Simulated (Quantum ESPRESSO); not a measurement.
# Ge2W (I4/mmm) in Quantum ESPRESSO: band structure with PBEsol

Aim: the band structure of Ge2W with PBEsol.

Everything below comes from runs of Quantum ESPRESSO 7.5. Logs are shortened: lines on timing, memory, paths and dates and some standing lists are left out, and cuts for length are marked.

## Step 1: The structure

It takes space group I4/mmm (No. 139, tetragonal). The conventional cell has a = 3.320 Å, b = 3.320 Å, c = 8.192 Å, α = 90.00°, β = 90.00°, γ = 90.00°. Around W (site symmetry 4/mmm) lie 10 Ge at 2.72 to 2.73 Å. Ge (site symmetry 4mm) is surrounded by 5 Ge at 2.72 to 2.73 Å and 5 W at 2.72 to 2.73 Å.

## Step 2: Band structure, PBEsol

pw.in

```
&CONTROL
  calculation = 'scf'
  prefix = 'pwscf'
  outdir = './tmp'
  pseudo_dir = './pseudo'
  tprnfor = .true.
  tstress = .true.
  disk_io = 'low'
/
&SYSTEM
  ibrav = 0
  celldm(1) = 8
  nat = 3
  ntyp = 2
  ecutwfc = 56
  ecutrho = 448
  nbnd = 30
  occupations = 'smearing'
  smearing = 'fd'
  degauss = 0.00367493
/
&ELECTRONS
  conv_thr = 6d-10
  electron_maxstep = 120
  mixing_beta = 0.5
/
ATOMIC_SPECIES
W    183.8400 w_pbesol_v1.2.uspp.F.UPF
Ge    72.6300 ge_pbesol_v1.4.uspp.F.UPF
CELL_PARAMETERS alat
 -0.3921181708598   0.3921181708598   0.9675397758084
  0.3921181708598  -0.3921181708598   0.9675397758084
  0.3921181708598   0.3921181708598  -0.9675397758084
ATOMIC_POSITIONS crystal
W      0.0000000000    0.0000000000    0.0000000000
Ge     0.6667000000    0.6667000000    0.0000000000
Ge     0.3333000000    0.3333000000    0.0000000000
K_POINTS automatic
11 11 11 0 0 0
```

bands.in

```
&CONTROL
  calculation = 'bands'
  prefix = 'pwscf'
  outdir = './tmp'
  pseudo_dir = './pseudo'
  disk_io = 'low'
  verbosity = 'high'
/
&SYSTEM
  ibrav = 0
  celldm(1) = 8
  nat = 3
  ntyp = 2
  ecutwfc = 56
  ecutrho = 448
  nbnd = 30
  occupations = 'smearing'
  smearing = 'fd'
  degauss = 0.00367493
/
&ELECTRONS
  conv_thr = 1d-08
  electron_maxstep = 120
  mixing_beta = 0.5
  diago_full_acc = .true.
  startingwfc = 'random'
/
ATOMIC_SPECIES
W    183.8400 w_pbesol_v1.2.uspp.F.UPF
Ge    72.6300 ge_pbesol_v1.4.uspp.F.UPF
CELL_PARAMETERS alat
 -0.3921181708598   0.3921181708598   0.9675397758084
  0.3921181708598  -0.3921181708598   0.9675397758084
  0.3921181708598   0.3921181708598  -0.9675397758084
ATOMIC_POSITIONS crystal
W      0.0000000000    0.0000000000    0.0000000000
Ge     0.6667000000    0.6667000000    0.0000000000
Ge     0.3333000000    0.3333000000    0.0000000000
K_POINTS crystal
60
 0.0000000000  0.0000000000  0.0000000000 1
-0.0555555556  0.0555555556  0.0000000000 1
-0.1111111111  0.1111111111  0.0000000000 1
-0.1666666667  0.1666666667  0.0000000000 1
-0.2222222222  0.2222222222  0.0000000000 1
-0.2777777778  0.2777777778  0.0000000000 1
-0.3333333333  0.3333333333  0.0000000000 1
-0.3888888889  0.3888888889  0.0000000000 1
-0.4444444444  0.4444444444  0.0000000000 1
-0.5000000000  0.5000000000  0.0000000000 1
-0.5000000000  0.5000000000 -0.0821232796 1
-0.4582123280  0.4582123280 -0.1239109516 1
-0.4164246559  0.4164246559 -0.1656986237 1
-0.3746369839  0.3746369839 -0.2074862957 1
-0.3328493118  0.3328493118 -0.2492739677 1
-0.2910616398  0.2910616398 -0.2910616398 1
-0.2494814055  0.2494814055 -0.2494814055 1
-0.2079011713  0.2079011713 -0.2079011713 1
-0.1663209370  0.1663209370 -0.1663209370 1
-0.1247407028  0.1247407028 -0.1247407028 1
-0.0831604685  0.0831604685 -0.0831604685 1
-0.0415802343  0.0415802343 -0.0415802343 1
 0.0000000000  0.0000000000  0.0000000000 1
 0.1000000000  0.1000000000 -0.1000000000 1
 0.2000000000  0.2000000000 -0.2000000000 1
 0.3000000000  0.3000000000 -0.3000000000 1
 0.4000000000  0.4000000000 -0.4000000000 1
 0.5000000000  0.5000000000 -0.5000000000 1
 0.4582123280  0.5417876720 -0.5417876720 1
 0.4164246559  0.5835753441 -0.5835753441 1
 0.3746369839  0.6253630161 -0.6253630161 1
 0.3328493118  0.6671506882 -0.6671506882 1
 0.2910616398  0.7089383602 -0.7089383602 1
 0.1940410932  0.6392922401 -0.6392922401 1
 0.0970205466  0.5696461201 -0.5696461201 1
 0.0000000000  0.5000000000 -0.5000000000 1
-0.0357142857  0.5357142857 -0.4642857143 1
-0.0714285714  0.5714285714 -0.4285714286 1
-0.1071428571  0.6071428571 -0.3928571429 1
-0.1428571429  0.6428571429 -0.3571428571 1
-0.1785714286  0.6785714286 -0.3214285714 1
-0.2142857143  0.7142857143 -0.2857142857 1
-0.2500000000  0.7500000000 -0.2500000000 1
-0.1392922401  0.8059589068 -0.3333333333 1
-0.0285844803  0.8619178136 -0.4166666667 1
 0.0821232796  0.9178767204 -0.5000000000 1
 0.1239109516  0.8760890484 -0.5000000000 1
 0.1656986237  0.8343013763 -0.5000000000 1
 0.2074862957  0.7925137043 -0.5000000000 1
 0.2492739677  0.7507260323 -0.5000000000 1
 0.2910616398  0.7089383602 -0.5000000000 1
 0.3328493118  0.6671506882 -0.5000000000 1
 0.3746369839  0.6253630161 -0.5000000000 1
 0.4164246559  0.5835753441 -0.5000000000 1
 0.4582123280  0.5417876720 -0.5000000000 1
 0.5000000000  0.5000000000 -0.5000000000 1
-0.5000000000  0.5000000000  0.0000000000 1
-0.4166666667  0.5833333333 -0.0833333333 1
-0.3333333333  0.6666666667 -0.1666666667 1
-0.2500000000  0.7500000000 -0.2500000000 1
```

Potentials or basis: GBRV 1.5 PBEsol.

Command:

```bash
> OMP_NUM_THREADS=1 mpirun -n 2 pw.x -nk 2 -in pw.in > pw.out
> OMP_NUM_THREADS=1 mpirun -n 2 pw.x -nk 2 -in bands.in > bands.out
```

pw.out:

```text
This program is part of the open-source Quantum ESPRESSO suite
     for quantum simulation of materials; please cite
         "P. Giannozzi et al., J. Phys.:Condens. Matter 21 395502 (2009);
         "P. Giannozzi et al., J. Phys.:Condens. Matter 29 465901 (2017);
         "P. Giannozzi et al., J. Chem. Phys. 152 154105 (2020);
     in publications or presentations arising from this work. More details at

     Message from routine setup:
     using ibrav=0 with symmetry is DISCOURAGED, use correct ibrav instead

     K-points division:     npool     =       2
     Subspace diagonalization in iterative solution of the eigenvalue problem:
     a serial algorithm will be used

     G-vector sticks info
     --------------------
     sticks:   dense  smooth     PW     G-vecs:    dense   smooth      PW
     Sum        2445    1229    383                48749    17217    3081

     Using Slab Decomposition

     bravais-lattice index     =            0
     lattice parameter (alat)  =       8.0000  a.u.
     unit-cell volume          =     304.6721 (a.u.)^3
     number of atoms/cell      =            3
     number of atomic types    =            2
     number of electrons       =        42.00
     number of Kohn-Sham states=           30
     kinetic-energy cutoff     =      56.0000  Ry
     charge density cutoff     =     448.0000  Ry
     scf convergence threshold =      6.0E-10
     mixing beta               =       0.5000
     number of iterations used =            8  plain     mixing
     Exchange-correlation= SLA  PW   PSX  PSC
                           (   1   4  10   8   0   0   0)

     celldm(1)=   8.000000  celldm(2)=   0.000000  celldm(3)=   0.000000
     celldm(4)=   0.000000  celldm(5)=   0.000000  celldm(6)=   0.000000

     crystal axes: (cart. coord. in units of alat)
               a(1) = (  -0.392118   0.392118   0.967540 )
               a(2) = (   0.392118  -0.392118   0.967540 )
               a(3) = (   0.392118   0.392118  -0.967540 )

     reciprocal axes: (cart. coord. in units 2 pi/alat)
               b(1) = (  0.000000  1.275126  0.516775 )
               b(2) = (  1.275126  0.000000  0.516775 )
               b(3) = (  1.275126  1.275126  0.000000 )

     PseudoPot. # 1 for W  read from file:
     w_pbesol_v1.2.uspp.F.UPF
     Pseudo is Ultrasoft + core correction, Zval = 14.0
     Generated by new atomic code, or converted to UPF format
     Using radial grid of  923 points,  8 beta functions with:
                l(1) =   0
                l(2) =   0
                l(3) =   0
                l(4) =   1
                l(5) =   1
                l(6) =   2
                l(7) =   2
                l(8) =   3
     Q(r) pseudized with  6 coefficients,  rinner =    1.350   1.350   1.350
                                                       1.350   1.350   1.350
                                                       1.350

     PseudoPot. # 2 for Ge read from file:
     ge_pbesol_v1.4.uspp.F.UPF
     Pseudo is Ultrasoft + core correction, Zval = 14.0
     Generated by new atomic code, or converted to UPF format
     Using radial grid of  873 points,  6 beta functions with:
                l(1) =   0
                l(2) =   0
                l(3) =   1
                l(4) =   1
                l(5) =   2
                l(6) =   2
     Q(r) pseudized with  8 coefficients,  rinner =    1.400   1.400   1.400
                                                       1.400   1.400

     atomic species   valence    mass     pseudopotential
     W                14.00   183.84000     W ( 1.00)
     Ge               14.00    72.63000     Ge( 1.00)

     16 Sym. Ops., with inversion, found

   Cartesian axes

     site n.     atom                  positions (alat units)
         1        W      tau(   1) = (   0.0000000   0.0000000   0.0000000  )
         2        Ge     tau(   2) = (  -0.0000000  -0.0000000   1.2901175  )
         3        Ge     tau(   3) = (   0.0000000   0.0000000   0.6449620  )

     number of k points=   126  Fermi-Dirac smearing, width (Ry)=  0.0037

     Number of k-points >= 100: set verbosity='high' to print them.

     Dense  grid:    48749 G-vectors     FFT dimensions: (  64,  64,  64)

     Smooth grid:    17217 G-vectors     FFT dimensions: (  45,  45,  45)

     Initial potential from superposition of free atoms

     starting charge      41.8981, renormalised to      42.0000

     negative rho (up, down):  6.161E-02 0.000E+00
     Starting wfcs are   31 randomized atomic wfcs

     Self-consistent Calculation

     iteration #  1     ecut=    56.00 Ry     beta= 0.50
     Davidson diagonalization with overlap
     ethr =  1.00E-02,  avg # of iterations =  4.5

     Threshold (ethr) on eigenvalues was too large:
     Diagonalizing with lowered threshold

     Davidson diagonalization with overlap
     ethr =  1.46E-04,  avg # of iterations =  2.4

     negative rho (up, down):  6.430E-02 0.000E+00

     total energy              =    -585.42621793 Ry
     estimated scf accuracy    <       0.06116397 Ry

     iteration #  2     ecut=    56.00 Ry     beta= 0.50
     Davidson diagonalization with overlap
     ethr =  1.46E-04,  avg # of iterations =  2.0

     negative rho (up, down):  6.555E-02 0.000E+00

     total energy              =    -585.43076152 Ry
     estimated scf accuracy    <       0.01141768 Ry

     iteration #  3     ecut=    56.00 Ry     beta= 0.50
     Davidson diagonalization with overlap
     ethr =  2.72E-05,  avg # of iterations =  2.3

     negative rho (up, down):  6.644E-02 0.000E+00

     total energy              =    -585.43239715 Ry
     estimated scf accuracy    <       0.00814983 Ry

     iteration #  4     ecut=    56.00 Ry     beta= 0.50
     Davidson diagonalization with overlap
     ethr =  1.94E-05,  avg # of iterations =  1.7

     negative rho (up, down):  6.696E-02 0.000E+00

     total energy              =    -585.43370106 Ry
     estimated scf accuracy    <       0.00023035 Ry

     iteration #  5     ecut=    56.00 Ry     beta= 0.50
     Davidson diagonalization with overlap
     ethr =  5.48E-07,  avg # of iterations =  2.5

     negative rho (up, down):  6.696E-02 0.000E+00

     total energy              =    -585.43371556 Ry
     estimated scf accuracy    <       0.00000475 Ry

     iteration #  6     ecut=    56.00 Ry     beta= 0.50
     Davidson diagonalization with overlap
     ethr =  1.13E-08,  avg # of iterations =  4.0

     negative rho (up, down):  6.690E-02 0.000E+00

     total energy              =    -585.43371653 Ry
     estimated scf accuracy    <       0.00000034 Ry

     iteration #  7     ecut=    56.00 Ry     beta= 0.50
     Davidson diagonalization with overlap
     ethr =  8.20E-10,  avg # of iterations =  2.0

     negative rho (up, down):  6.687E-02 0.000E+00

     total energy              =    -585.43371658 Ry
     estimated scf accuracy    <       0.00000001 Ry

     iteration #  8     ecut=    56.00 Ry     beta= 0.50
     Davidson diagonalization with overlap
     ethr =  2.43E-11,  avg # of iterations =  4.1

     negative rho (up, down):  6.687E-02 0.000E+00

     End of self-consistent calculation

     Number of k-points >= 100: set verbosity='high' to print the bands.

     the Fermi energy is    17.5800 ev

!    total energy              =    -585.43371658 Ry
     estimated scf accuracy    <          5.5E-10 Ry
     smearing contrib. (-TS)   =      -0.00058834 Ry
     internal energy E=F+TS    =    -585.43312824 Ry

     The total energy is F=E-TS. E is the sum of the following terms:
     one-electron contribution =    -212.98409482 Ry
     hartree contribution      =     147.59802008 Ry
     xc contribution           =    -156.58473114 Ry
     ewald contribution        =    -363.46232236 Ry

     convergence has been achieved in   8 iterations

     negative rho (up, down):  6.687E-02 0.000E+00

     Forces acting on atoms (cartesian axes, Ry/au):

     atom    1 type  1   force =     0.00000000    0.00000000    0.00000000
     atom    2 type  2   force =    -0.00000000   -0.00000000   -0.02368970
     atom    3 type  2   force =    -0.00000000   -0.00000000    0.02368970

     Total force =     0.033502     Total SCF correction =     0.000014

     Computing stress (Cartesian axis) and pressure

     negative rho (up, down):  6.687E-02 0.000E+00
          total   stress  (Ry/bohr**3)                   (kbar)     P=      -22.30
  -0.00015949   0.00000000  -0.00000000          -23.46        0.00       -0.00
  -0.00000000  -0.00015949  -0.00000000           -0.00      -23.46       -0.00
  -0.00000000  -0.00000000  -0.00013589           -0.00       -0.00      -19.99

=------------------------------------------------------------------------------=
   JOB DONE.
=------------------------------------------------------------------------------=
```

Run time: 2.9 min. Hardware: 2 MPI ranks of Arm Neoverse V1, shared host; peak memory 0.58 GiB.

What came out:

```yaml
Free_energy: -7965.2315 eV
Pressure: -2.2 GPa
Largest_force: 0.609 eV/Å
Band_gap_on_the_k_mesh: none (metal or under the smearing width)
```

Forces on the atoms (eV/Å):
```
W    0.000  0.000  0.000
Ge   0.000  0.000 -0.609
Ge   0.000  0.000  0.609
```

Stress tensor (GPa, compression positive):
```
-2.35  0.00  0.00
 0.00 -2.35  0.00
 0.00  0.00 -2.00
```

Levels at the corners of the path, in eV from the Fermi level:
```tsv
point	band 17	band 18	band 19	band 20	band 21	band 22	band 23	band 24	band 25	band 26
Γ	-4.90	-2.80	-2.61	-2.61	0.76	2.15	3.55	3.55	3.95	4.71
X	-6.45	-5.69	-4.59	-2.83	-1.32	2.49	2.55	2.55	3.70	3.99
Y	-5.57	-4.72	-4.44	-2.71	-1.86	1.68	2.02	2.41	4.86	5.25
S	-7.33	-2.65	-2.39	-2.27	0.04	1.73	3.36	3.50	4.18	4.36
Γ	-4.90	-2.80	-2.61	-2.61	0.76	2.15	3.55	3.55	3.95	4.71
Z	-3.06	-2.09	-0.78	-0.78	-0.41	-0.41	0.80	2.76	3.96	7.16
S1	-7.33	-2.65	-2.39	-2.27	0.04	1.73	3.36	3.50	4.18	4.36
N	-5.40	-4.64	-2.42	-2.31	-0.02	2.27	3.06	3.14	3.69	6.21
P	-6.13	-6.13	-3.02	-2.05	-2.05	-0.57	2.49	3.26	4.46	4.46
Y1	-5.57	-4.72	-4.44	-2.71	-1.86	1.68	2.02	2.41	4.86	5.25
Z	-3.06	-2.09	-0.78	-0.78	-0.41	-0.41	0.80	2.76	3.96	7.16
X	-6.45	-5.69	-4.59	-2.83	-1.32	2.49	2.55	2.55	3.70	3.99
P	-6.13	-6.13	-3.02	-2.05	-2.05	-0.57	2.49	3.26	4.46	4.46
```

Caveat: spin-orbit coupling is left out, which moves the levels of the heavy elements; the cell's inner coordinates are idealised or old, which leaves forces on the atoms.
